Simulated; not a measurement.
# BN: a point defect seen from the nuclei (Bi on a B site), part 2 of 3

Wanted: the field gradients around Bi on a B site in BN, cell charge 0, before and after the neighbours move. The cell is a supercell built from a computed entry of the Materials Project. Planned: a single point, then a relaxation, then a check of xc_grid with width with method.

DFT, PBE, plane-wave PAW, default files, scalar-relativistic, as far as a step names no other.

### 3 Ions relaxed

input.yaml, as its differences from that of step 2:

```diff
@@ -74 +74,8 @@
     contact_densities: true
+  write_density: true
+  write_potential: true
+  elf: true
+  volumetric_format: npy
+relax:
+  f_tol: 0.03
+  max_steps: 40
```

On the command line:

```
dft run input.yaml --threads 1 --pin off --max-ram 3072MiB --backend cpu --events-out ev --progress --plain --runs-dir out
```

The program printed:

```text
Warning: output.stress: scf.convergence.dr2_threshold = 1e-7 eV (the SCF's general default) is looser than the 5.4e-9 eV advised for a printed stress (1e-10 eV for each atom of the cell: 54). What an SCF threshold leaves in a stress goes as its square root, and in the free energy as the threshold itself, and one threshold admits the most on a small cell: of the crystals measured, under no hybrid functional and no lock of the moments, on runs that ended without the residual-converged pass, on stresses that held no estimate of that error, the worst erred by over 100 MPa in a component at 1e-7 eV an atom and by under 5 at 1e-10. Every solve of this run answers to scf.convergence.dr2_threshold, and the tensor of one is reported: a single SCF on the reported geometry and on this run's grids (its basis.xc_grid and basis.ecutrho_ratio typed), with scf.convergence.dr2_threshold at 5.4e-9 eV or tighter, prints it and tightens no other solve. Else set scf.convergence.dr2_threshold to 5.4e-9 eV or tighter. The threshold is an SCF's pass mark: one that does not reach it within its budget of iterations ends unconverged, or closes short of it on a stop that the run arms, and scf.convergence.dr2_threshold's page says what that costs each kind of run
Warning: RAYON_NUM_THREADS=1 ignored (pool sized by the plan → 1); use --threads N
Bi: output.efg is read without spin–orbit coupling, which moves field gradients at and beside such atoms by some per cent and up to a factor of two; PAW files take it under magnetization.noncollinear and magnetization.spin_orbit
Engine: dft, x86_64-unknown-linux-gnu
Pseudopotentials: kind: paw
Pseudopotential: Bi, paw, valence charge 15, recommended cutoff 420 eV (normal), Bi.paw
Pseudopotential: B, paw, valence charge 3, recommended cutoff 420 eV (normal), B.paw
Pseudopotential: N, paw, valence charge 5, recommended cutoff 420 eV (normal), N.paw
Functional definition: PBE
  parameter kappa = 0.804
  parameter beta = 0.06672455060314922
  exchange = pbe_x(kappa = kappa, mu = beta*pi^2/3)
  correlation = pbe_c(beta = beta)
Crystal: 54 atoms, lattice volume = 321.801 Å³
Basis set: ecut = 420 eV, 6231 PW (Γ), exchange–correlation on 108×108×108 points (8 copies of the dense FFT grid, shifted against one another)
Bands: 168, of which v1, the nominal top of the filled ones, is band 114 counted from 1 (113 counted from 0)
Symmetry: 24 space group operations
Space group: F-43m (ITA 216), of the structure as read, at distance tolerance 6.9e-5 Å
k-points: 4 of 27 (time reversal used)
Non-local potential: Bi, projectors of the file, l = 0: 2, l = 1: 2, l = 2: 2, l = 3: 2
Non-local potential: B, projectors of the file, l = 0: 2, l = 1: 2, l = 2: 1
Non-local potential: N, projectors of the file, l = 0: 2, l = 1: 2, l = 2: 1
PAW form: soft (Blöchl's): semilocal exchange-correlation on the pseudo side does not see the compensation charge
PAW one-centre angular grid: Bi, 590 points (default); XC on 64 Gauss nodes
PAW one-centre angular grid: B, 110 points (default); XC on 64 Gauss nodes
PAW one-centre angular grid: N, 110 points (default); XC on 64 Gauss nodes
Initial density: superposition of atomic densities (neutral atoms: chi_scale 0, normalization atom), corrected by the library's trained network
Initial wavefunctions: pseudopotential atomic-orbital guess
Functional: x = pbe(κ = 0.804, μ = 0.2195149727645171), c = pbe(β = 0.06672455060314922)
SCF iter   1: F=—  HF=-26839.240355 eV  |F-HF|=—  |Δ(HF+E_count)|=         —  Δρ=1.06e-2  dr2=7.28e-1  ethr=1.77e-3  ⟨swp⟩=8.5  Hψ=3438  notcnv=0  defer=64
preconditioner: auto → Resta (q_TF=auto, 2.576 Å⁻¹)  ε∞=4.0  [insulator: Δε(μ)=0.330 eV  Ē_g=17.825 eV  σ=0.010 eV  W_gap=1.00  n_scr=88 (ndim 8)  ℏωp=30.8 eV  f_vac=0.000  D(μ)=0.00/eV (n_scr^D=0)  ε∞_Penn≈4.0]
SCF iter   2: F=—  HF=-26839.093449 eV  |F-HF|=—  |Δ(HF+E_count)|=   1.47e-1  Δρ=5.08e-3  dr2=1.03e-1  ethr=3.19e-4  ⟨swp⟩=3.2  Hψ=1229  notcnv=0  defer=185
SCF iter   3: F=—  HF=-26839.076919 eV  |F-HF|=—  |Δ(HF+E_count)|=   1.65e-2  Δρ=1.68e-3  dr2=8.75e-3  ethr=4.53e-5  ⟨swp⟩=3.0  Hψ=1003  notcnv=0  defer=185
SCF iter   4: F=—  HF=-26839.076305 eV  |F-HF|=—  |Δ(HF+E_count)|=   6.14e-4  Δρ=4.53e-4  dr2=4.74e-4  ethr=3.84e-6  ⟨swp⟩=2.0  Hψ=987  notcnv=0  defer=185
SCF iter   5: F=—  HF=-26839.076409 eV  |F-HF|=—  |Δ(HF+E_count)|=   1.04e-4  Δρ=1.20e-4  dr2=3.46e-5  ethr=2.08e-7  ⟨swp⟩=2.0  Hψ=972  notcnv=0  defer=185
SCF iter   6: F=-26839.076423 eV  HF=-26839.076426 eV  |F-HF|=2.48e-6  |Δ(HF+E_count)|=   1.68e-5  Δρ=4.12e-5  dr2=4.09e-6  ethr=9.87e-9  ⟨swp⟩=12.0  Hψ=6209  notcnv=0
SCF 1 converged in 6 iterations: F = -26839.076423 eV  dr2 = 4.09e-6
relax step   1: F+E_penalty+E_count = -26839.07642342 eV  Δ(F+E_penalty+E_count) = +0.000e0 eV  max|allowed force component| = 2.056e1 eV/Å  Δτ_max = 0.0000 Å  (6 SCF iters, dr2 threshold 2.25e-5 eV, accepted)
[... 14 lines left out ...]
relax step   2: F+E_penalty+E_count = -26856.92642297 eV  Δ(F+E_penalty+E_count) = -1.785e1 eV  max|allowed force component| = 6.549e0 eV/Å  Δτ_max = 0.1963 Å  (8 SCF iters, dr2 threshold 1.00e-4 eV, accepted)
[... 9 lines left out ...]
relax step   3: F+E_penalty+E_count = -26861.21722419 eV  Δ(F+E_penalty+E_count) = -4.291e0 eV  max|allowed force component| = 2.572e0 eV/Å  Δτ_max = 0.1301 Å  (6 SCF iters, dr2 threshold 1.00e-4 eV, accepted)
[... 8 lines left out ...]
relax step   4: F+E_penalty+E_count = -26862.29737439 eV  Δ(F+E_penalty+E_count) = -1.080e0 eV  max|allowed force component| = 3.883e-1 eV/Å  Δτ_max = 0.1134 Å  (5 SCF iters, dr2 threshold 1.00e-4 eV, accepted)
[... 6 lines left out ...]
relax step   5: F+E_penalty+E_count = -26862.34738637 eV  Δ(F+E_penalty+E_count) = -5.001e-2 eV  max|allowed force component| = 1.071e-1 eV/Å  Δτ_max = 0.0094 Å  (4 SCF iters, dr2 threshold 9.42e-6 eV, accepted)
[... 7 lines left out ...]
relax step   6: F+E_penalty+E_count = -26862.35066749 eV  Δ(F+E_penalty+E_count) = -3.281e-3 eV  max|allowed force component| = 2.343e-2 eV/Å  Δτ_max = 0.0030 Å  (5 SCF iters, accepted)
NSCF: frozen V_eff on 4 k-points
the band table was solved once a step of the walk had ended and its energy, with any forces and stress, was formed, with the checks that follow a solve (3601 applications of the Hamiltonian). They found nothing against the state; the energy, forces and stress were not computed again (output.eigenvalues in the input reference)
SCF converged after 5 iterations
Free energy (F): -26862.350667 eV
Harris-Foulkes:  -26862.350668 eV  (|F-HF|=1.22e-8)
Internal energy: -26862.350667 eV  (E = F + TS)
E sigma→0 (E₀):  -26862.350667 eV
Fermi energy:    16.303780 eV
--- Per-component energies (eV) ---
[... 14 lines left out ...]
--- Forces (eV/Å), atoms counted from 1 ---
  atom   1  Bi    -0.00000000     0.00000000     0.00000000
  atom   2  B      0.00396766     0.00396766    -0.00754418
  atom   3  B     -0.00396766    -0.00396766    -0.00754418
  atom   4  B      0.00396766    -0.00754418     0.00396766
  atom   5  B     -0.00086166     0.00086166     0.00086166
  atom   6  B      0.00754418    -0.00396766     0.00396766
[... 48 lines left out ...]
  max |Σ_I F_I| component: 9.06e-16 eV/Å
--- Stress (GPa, compression-positive) ---
       26.779999       0.000000      -0.000000
       -0.000000      26.779999       0.000000
       -0.000000       0.000000      26.779999
  P = ⅓ Tr σ = 26.7800 GPa (267.800 kbar)
--- PAW observables at the nuclei: V_zz in 10²¹ V/m², potentials from the cell's mean, atoms counted from 1 ---
  atom   1  Bi V_zz =    -0.000000   η = 0.0000   by run symmetry: forbidden   C_q = +0.0000 MHz
            electrostatic potential = -17833.214137 V   contact ρ = 17906840.936991 e/Å³
  atom   2  B  V_zz =    +0.563494   η = 0.6191   by run symmetry: allowed   C_q = +0.5530 MHz
            electrostatic potential = -329.301775 V   contact ρ = 485.977462 e/Å³
  atom   3  B  V_zz =    +0.563494   η = 0.6191   by run symmetry: allowed   C_q = +0.5530 MHz
            electrostatic potential = -329.301775 V   contact ρ = 485.977462 e/Å³
  atom   4  B  V_zz =    +0.563494   η = 0.6191   by run symmetry: allowed   C_q = +0.5530 MHz
            electrostatic potential = -329.301775 V   contact ρ = 485.977462 e/Å³
  atom   5  B  V_zz =    -0.046818   η = 0.0000   by run symmetry: allowed   C_q = -0.0460 MHz
            electrostatic potential = -328.842065 V   contact ρ = 485.937194 e/Å³
  atom   6  B  V_zz =    +0.563494   η = 0.6191   by run symmetry: allowed   C_q = +0.5530 MHz
            electrostatic potential = -329.301775 V   contact ρ = 485.977462 e/Å³
  atom   7  B  V_zz =    +0.563494   η = 0.6191   by run symmetry: allowed   C_q = +0.5530 MHz
            electrostatic potential = -329.301775 V   contact ρ = 485.977462 e/Å³
  atom   8  B  V_zz =    +0.563494   η = 0.6191   by run symmetry: allowed   C_q = +0.5530 MHz
            electrostatic potential = -329.301775 V   contact ρ = 485.977462 e/Å³
  atom   9  B  V_zz =    -0.037253   η = 0.0000   by run symmetry: allowed   C_q = -0.0366 MHz
            electrostatic potential = -328.768015 V   contact ρ = 485.875726 e/Å³
  atom  10  B  V_zz =    +0.563494   η = 0.6191   by run symmetry: allowed   C_q = +0.5530 MHz
            electrostatic potential = -329.301775 V   contact ρ = 485.977462 e/Å³
  atom  11  B  V_zz =    -0.046818   η = 0.0000   by run symmetry: allowed   C_q = -0.0460 MHz
            electrostatic potential = -328.842065 V   contact ρ = 485.937194 e/Å³
  atom  12  B  V_zz =    +0.563494   η = 0.6191   by run symmetry: allowed   C_q = +0.5530 MHz
            electrostatic potential = -329.301775 V   contact ρ = 485.977462 e/Å³
  atom  13  B  V_zz =    -0.046818   η = 0.0000   by run symmetry: allowed   C_q = -0.0460 MHz
            electrostatic potential = -328.842065 V   contact ρ = 485.937194 e/Å³
  atom  14  B  V_zz =    -0.046818   η = 0.0000   by run symmetry: allowed   C_q = -0.0460 MHz
            electrostatic potential = -328.842065 V   contact ρ = 485.937194 e/Å³
  atom  15  B  V_zz =    -0.037391   η = 0.1218   by run symmetry: allowed   C_q = -0.0367 MHz
            electrostatic potential = -328.929954 V   contact ρ = 485.900469 e/Å³
  atom  16  B  V_zz =    +0.563494   η = 0.6191   by run symmetry: allowed   C_q = +0.5530 MHz
            electrostatic potential = -329.301775 V   contact ρ = 485.977462 e/Å³
  atom  17  B  V_zz =    -0.037391   η = 0.1218   by run symmetry: allowed   C_q = -0.0367 MHz
            electrostatic potential = -328.929954 V   contact ρ = 485.900469 e/Å³
  atom  18  B  V_zz =    -0.037391   η = 0.1218   by run symmetry: allowed   C_q = -0.0367 MHz
            electrostatic potential = -328.929954 V   contact ρ = 485.900469 e/Å³
  atom  19  B  V_zz =    +0.563494   η = 0.6191   by run symmetry: allowed   C_q = +0.5530 MHz
            electrostatic potential = -329.301775 V   contact ρ = 485.977462 e/Å³
  atom  20  B  V_zz =    +0.563494   η = 0.6191   by run symmetry: allowed   C_q = +0.5530 MHz
            electrostatic potential = -329.301775 V   contact ρ = 485.977462 e/Å³
  atom  21  B  V_zz =    -0.037253   η = 0.0000   by run symmetry: allowed   C_q = -0.0366 MHz
            electrostatic potential = -328.768015 V   contact ρ = 485.875726 e/Å³
  atom  22  B  V_zz =    +0.563494   η = 0.6191   by run symmetry: allowed   C_q = +0.5530 MHz
            electrostatic potential = -329.301775 V   contact ρ = 485.977462 e/Å³
  atom  23  B  V_zz =    -0.037391   η = 0.1218   by run symmetry: allowed   C_q = -0.0367 MHz
            electrostatic potential = -328.929954 V   contact ρ = 485.900469 e/Å³
  atom  24  B  V_zz =    -0.037391   η = 0.1218   by run symmetry: allowed   C_q = -0.0367 MHz
            electrostatic potential = -328.929954 V   contact ρ = 485.900469 e/Å³
  atom  25  B  V_zz =    -0.037253   η = 0.0000   by run symmetry: allowed   C_q = -0.0366 MHz
            electrostatic potential = -328.768015 V   contact ρ = 485.875726 e/Å³
  atom  26  B  V_zz =    -0.037391   η = 0.1218   by run symmetry: allowed   C_q = -0.0367 MHz
            electrostatic potential = -328.929954 V   contact ρ = 485.900469 e/Å³
  atom  27  B  V_zz =    -0.037253   η = 0.0000   by run symmetry: allowed   C_q = -0.0366 MHz
            electrostatic potential = -328.768015 V   contact ρ = 485.875726 e/Å³
  atom  28  N  V_zz =    -6.292240   η = 0.0000   by run symmetry: allowed   C_q = -3.1099 MHz
            electrostatic potential = -520.906346 V   contact ρ = 1412.548427 e/Å³
  atom  29  N  V_zz =    -2.558166   η = 0.0395   by run symmetry: allowed   C_q = -1.2643 MHz
            electrostatic potential = -519.576449 V   contact ρ = 1411.374031 e/Å³
  atom  30  N  V_zz =    -6.292240   η = 0.0000   by run symmetry: allowed   C_q = -3.1099 MHz
            electrostatic potential = -520.906346 V   contact ρ = 1412.548427 e/Å³
  atom  31  N  V_zz =    -2.558166   η = 0.0395   by run symmetry: allowed   C_q = -1.2643 MHz
            electrostatic potential = -519.576449 V   contact ρ = 1411.374031 e/Å³
  atom  32  N  V_zz =    -2.558166   η = 0.0395   by run symmetry: allowed   C_q = -1.2643 MHz
            electrostatic potential = -519.576449 V   contact ρ = 1411.374031 e/Å³
  atom  33  N  V_zz =    -0.417147   η = 0.5106   by run symmetry: allowed   C_q = -0.2062 MHz
            electrostatic potential = -519.048224 V   contact ρ = 1411.341462 e/Å³
  atom  34  N  V_zz =    -6.292240   η = 0.0000   by run symmetry: allowed   C_q = -3.1099 MHz
            electrostatic potential = -520.906346 V   contact ρ = 1412.548427 e/Å³
  atom  35  N  V_zz =    -0.417147   η = 0.5106   by run symmetry: allowed   C_q = -0.2062 MHz
            electrostatic potential = -519.048224 V   contact ρ = 1411.341462 e/Å³
  atom  36  N  V_zz =    -0.417147   η = 0.5106   by run symmetry: allowed   C_q = -0.2062 MHz
            electrostatic potential = -519.048224 V   contact ρ = 1411.341462 e/Å³
  atom  37  N  V_zz =    -2.558166   η = 0.0395   by run symmetry: allowed   C_q = -1.2643 MHz
            electrostatic potential = -519.576449 V   contact ρ = 1411.374031 e/Å³
  atom  38  N  V_zz =    -2.558166   η = 0.0395   by run symmetry: allowed   C_q = -1.2643 MHz
            electrostatic potential = -519.576449 V   contact ρ = 1411.374031 e/Å³
  atom  39  N  V_zz =    -0.417147   η = 0.5106   by run symmetry: allowed   C_q = -0.2062 MHz
            electrostatic potential = -519.048224 V   contact ρ = 1411.341462 e/Å³
  atom  40  N  V_zz =    -2.558166   η = 0.0395   by run symmetry: allowed   C_q = -1.2643 MHz
            electrostatic potential = -519.576449 V   contact ρ = 1411.374031 e/Å³
  atom  41  N  V_zz =    +0.113917   η = 0.0000   by run symmetry: allowed   C_q = +0.0563 MHz
            electrostatic potential = -519.118391 V   contact ρ = 1411.260896 e/Å³
  atom  42  N  V_zz =    +0.113917   η = 0.0000   by run symmetry: allowed   C_q = +0.0563 MHz
            electrostatic potential = -519.118391 V   contact ρ = 1411.260896 e/Å³
  atom  43  N  V_zz =    -0.417147   η = 0.5106   by run symmetry: allowed   C_q = -0.2062 MHz
            electrostatic potential = -519.048224 V   contact ρ = 1411.341462 e/Å³
  atom  44  N  V_zz =    +0.113917   η = 0.0000   by run symmetry: allowed   C_q = +0.0563 MHz
            electrostatic potential = -519.118391 V   contact ρ = 1411.260896 e/Å³
  atom  45  N  V_zz =    -0.417147   η = 0.5106   by run symmetry: allowed   C_q = -0.2062 MHz
            electrostatic potential = -519.048224 V   contact ρ = 1411.341462 e/Å³
  atom  46  N  V_zz =    -6.292240   η = 0.0000   by run symmetry: allowed   C_q = -3.1099 MHz
            electrostatic potential = -520.906346 V   contact ρ = 1412.548427 e/Å³
  atom  47  N  V_zz =    -0.417147   η = 0.5106   by run symmetry: allowed   C_q = -0.2062 MHz
            electrostatic potential = -519.048224 V   contact ρ = 1411.341462 e/Å³
  atom  48  N  V_zz =    -0.417147   η = 0.5106   by run symmetry: allowed   C_q = -0.2062 MHz
            electrostatic potential = -519.048224 V   contact ρ = 1411.341462 e/Å³
  atom  49  N  V_zz =    -0.417147   η = 0.5106   by run symmetry: allowed   C_q = -0.2062 MHz
            electrostatic potential = -519.048224 V   contact ρ = 1411.341462 e/Å³
  atom  50  N  V_zz =    +0.113917   η = 0.0000   by run symmetry: allowed   C_q = +0.0563 MHz
            electrostatic potential = -519.118391 V   contact ρ = 1411.260896 e/Å³
  atom  51  N  V_zz =    -0.417147   η = 0.5106   by run symmetry: allowed   C_q = -0.2062 MHz
            electrostatic potential = -519.048224 V   contact ρ = 1411.341462 e/Å³
  atom  52  N  V_zz =    -0.417147   η = 0.5106   by run symmetry: allowed   C_q = -0.2062 MHz
            electrostatic potential = -519.048224 V   contact ρ = 1411.341462 e/Å³
  atom  53  N  V_zz =    -0.417147   η = 0.5106   by run symmetry: allowed   C_q = -0.2062 MHz
            electrostatic potential = -519.048224 V   contact ρ = 1411.341462 e/Å³
  atom  54  N  V_zz =    +0.000000   η = 0.0000   by run symmetry: forbidden   C_q = +0.0000 MHz
            electrostatic potential = -519.076367 V   contact ρ = 1411.322573 e/Å³
--- Band table (eV) ---
[... 4 lines left out ...]
--- Relaxed structure (6 steps of the walk, 6 accepted, 0 SCFs on fresh bases) ---
  F+E_penalty+E_count = -26862.35066749 eV   max|allowed force component| = 2.343e-2 eV/Å
  atoms:
[... 54 lines left out ...]
--- Löwdin populations: 54 sites ---
  site symbol       q [e]
[... 54 lines left out ...]
  spilling = 0.004127 (of n_electrons = 228.000000)
```

It took 84 s on 1 thread of Intel Xeon 6975P-C (Granite Rapids), shared host; peak memory 0.86 GiB.

Relaxation path:

| step | energy change (eV) | largest force component (eV/Å) |
| --- | --- | --- |
| 1 | 0.0000 | 20.557 |
| 2 | -17.8500 | 6.549 |
| 3 | -22.1408 | 2.572 |
| 4 | -23.2210 | 0.388 |
| 5 | -23.2710 | 0.107 |
| 6 | -23.2742 | 0.023 |

Largest displacement: 0.431 Å (atom 28 and its like, N); mean 0.051 Å.

The run ends with gap on the mesh 0.45 eV, largest force 0.023 eV/Å, pressure 26.8 GPa.

Beside the values of step 2 (V_zz in 10²¹ V/m²):

| site | atoms | V_zz, PBE | V_zz, PBE relaxed | η, PBE | η, PBE relaxed |
| --- | --- | --- | --- | --- | --- |
| Bi | 1 | 0.00 | 0.00 | – | – |
| N28 | 28, 30, 34, … | -0.63 | -6.29 | 0.00 | 0.00 |
| B2 | 2, 3, 4, … | 0.50 | 0.56 | 0.29 | 0.62 |
| N33 | 33, 35, 36, … | -0.59 | -0.42 | 0.86 | 0.51 |
| B15 | 15, 17, 18, … | 0.11 | -0.037 | 0.73 | 0.12 |
| N29 | 29, 31, 32, … | 0.43 | -2.56 | 0.49 | 0.04 |
| B5 | 5, 11, 13, … | -0.086 | -0.047 | 0.00 | 0.00 |
| B9 | 9, 21, 25, … | -0.28 | -0.037 | 0.00 | 0.00 |
| N41 | 41, 42, 44, … | -0.11 | 0.11 | 0.00 | 0.00 |
| N54 | 54 | 0.00 | 0.00 | – | – |

The printed gradients, by site:

| site | atoms | distance from the defect (Å) | V_zz (10²¹ V/m²) | η | C_Q (MHz) |
| --- | --- | --- | --- | --- | --- |
| Bi | 1 | 0.00 | 0.00 | – | 0 (²⁰⁹Bi) |
| N28 | 28, 30, 34, 46 | 2.00 | -6.29 | 0.00 | -3.11 (¹⁴N) |
| B2 | 2, 3, 4, 6, … | 2.63 | 0.56 | 0.62 | 0.553 (¹¹B) |
| N33 | 33, 35, 36, 39, … | 3.00 | -0.42 | 0.51 | -0.206 (¹⁴N) |
| B15 | 15, 17, 18, 23, … | 3.63 | -0.037 | 0.12 | -0.037 (¹¹B) |
| N29 | 29, 31, 32, 37, … | 3.95 | -2.56 | 0.04 | -1.26 (¹⁴N) |
| B5 | 5, 11, 13, 14 | 4.44 | -0.047 | 0.00 | -0.046 (¹¹B) |
| B9 | 9, 21, 25, 27 | 4.44 | -0.037 | 0.00 | -0.037 (¹¹B) |
| N54 | 54 | 4.71 | 0.00 | – | 0 (¹⁴N) |
| N41 | 41, 42, 44, 50 | 4.71 | 0.11 | 0.00 | 0.056 (¹⁴N) |

Direction of the V_zz axis (Cartesian unit vector):

| site | atom | x | y | z |
| --- | --- | --- | --- | --- |
| B2 | 2 | 0.71 | -0.71 | 0.00 |
| B5 | 5 | 0.58 | -0.58 | -0.58 |
| B9 | 9 | 0.58 | -0.58 | -0.58 |
| B15 | 15 | 0.71 | -0.71 | 0.00 |
| N28 | 28 | 0.58 | 0.58 | 0.58 |
| N29 | 29 | 0.71 | 0.71 | 0.00 |
| N33 | 33 | -0.49 | 0.49 | 0.72 |
| N41 | 41 | 0.58 | 0.58 | 0.58 |

The sizes of the gradients above 0.15 moved by 87 % in the median, over a factor of two at the site that moves most (small gradients counted from 0.15; N28, -0.63 to -6.29), with a change of sign at N29.

Density in a lattice plane of the grid's cell (edges 7.69 and 7.69 Å, at 0.666 of the third edge), which holds B and N.

Ten even steps from '0' (0.13 e/Å³) to '9' (3.80 e/Å³):
```
111000011110000111100001
121000001210000012100000
123200001232000012320000
124421001244210012442100
123432111234321112343211
012222211122222101222221
011000110111001101100011
111000001110000011100000
122100001221000012210000
123210001232100012321000
124431001244310012443100
123332111233321112333211
011111110111111101111111
111000011110000111100001
222000001210000012100000
245200001221000012210000
269831001243100012431000
259983111244321112443211
135764211223222112233221
012222210111111101111111
```
Columns run along the first of these edges and rows up along the second, over one cell in 24 and 20 even steps from the bottom left corner. Atoms in the plane (fractional): B at (0.00, 0.00), B at (0.00, 0.34), B at (0.00, 0.67), B at (0.34, 0.00), B at (0.33, 0.33), B at (0.33, 0.67), B at (0.67, 0.00), B at (0.67, 0.33), B at (0.67, 0.67), N at (0.11, 0.11).

ELF in the same plane.

Values, 12 rows by 12 columns:
```
0.59 0.59 0.14 0.13 0.59 0.59 0.14 0.13 0.60 0.60 0.14 0.13
0.62 0.81 0.60 0.13 0.62 0.81 0.60 0.14 0.62 0.81 0.60 0.14
0.58 0.81 0.81 0.59 0.59 0.81 0.81 0.59 0.59 0.81 0.81 0.60
0.02 0.58 0.63 0.60 0.02 0.59 0.63 0.59 0.02 0.59 0.62 0.60
0.58 0.59 0.14 0.13 0.59 0.59 0.14 0.13 0.59 0.59 0.14 0.13
0.62 0.81 0.60 0.14 0.62 0.81 0.60 0.14 0.63 0.81 0.60 0.14
0.58 0.81 0.81 0.60 0.58 0.81 0.81 0.59 0.59 0.81 0.81 0.59
0.01 0.58 0.62 0.59 0.02 0.58 0.62 0.59 0.02 0.59 0.62 0.59
0.71 0.70 0.14 0.12 0.59 0.60 0.14 0.13 0.60 0.59 0.13 0.13
0.70 0.62 0.66 0.14 0.62 0.81 0.60 0.14 0.63 0.81 0.60 0.14
0.70 0.62 0.62 0.70 0.58 0.81 0.81 0.59 0.58 0.81 0.81 0.59
0.01 0.70 0.70 0.71 0.01 0.58 0.62 0.58 0.02 0.58 0.62 0.59
```
Columns run along the first of these edges and rows up along the second, over one cell in 12 and 12 even steps from the bottom left corner. Atoms in the plane (fractional): B at (0.00, 0.00), B at (0.00, 0.34), B at (0.00, 0.67), B at (0.34, 0.00), B at (0.33, 0.33), B at (0.33, 0.67), B at (0.67, 0.00), B at (0.67, 0.33), B at (0.67, 0.67), N at (0.11, 0.11).

Both are smooth fields of the valence electrons: close to the nuclei they are not physical.

The highest ELF values outside the cores: 0.93 on the B–N line, 0.7 Å from B; 0.92 on the N–B line, 0.8 Å from N; 0.82 beside N, off the lines to its neighbours, 0.6 Å from N.

(Part 2 of 3 ends here.)
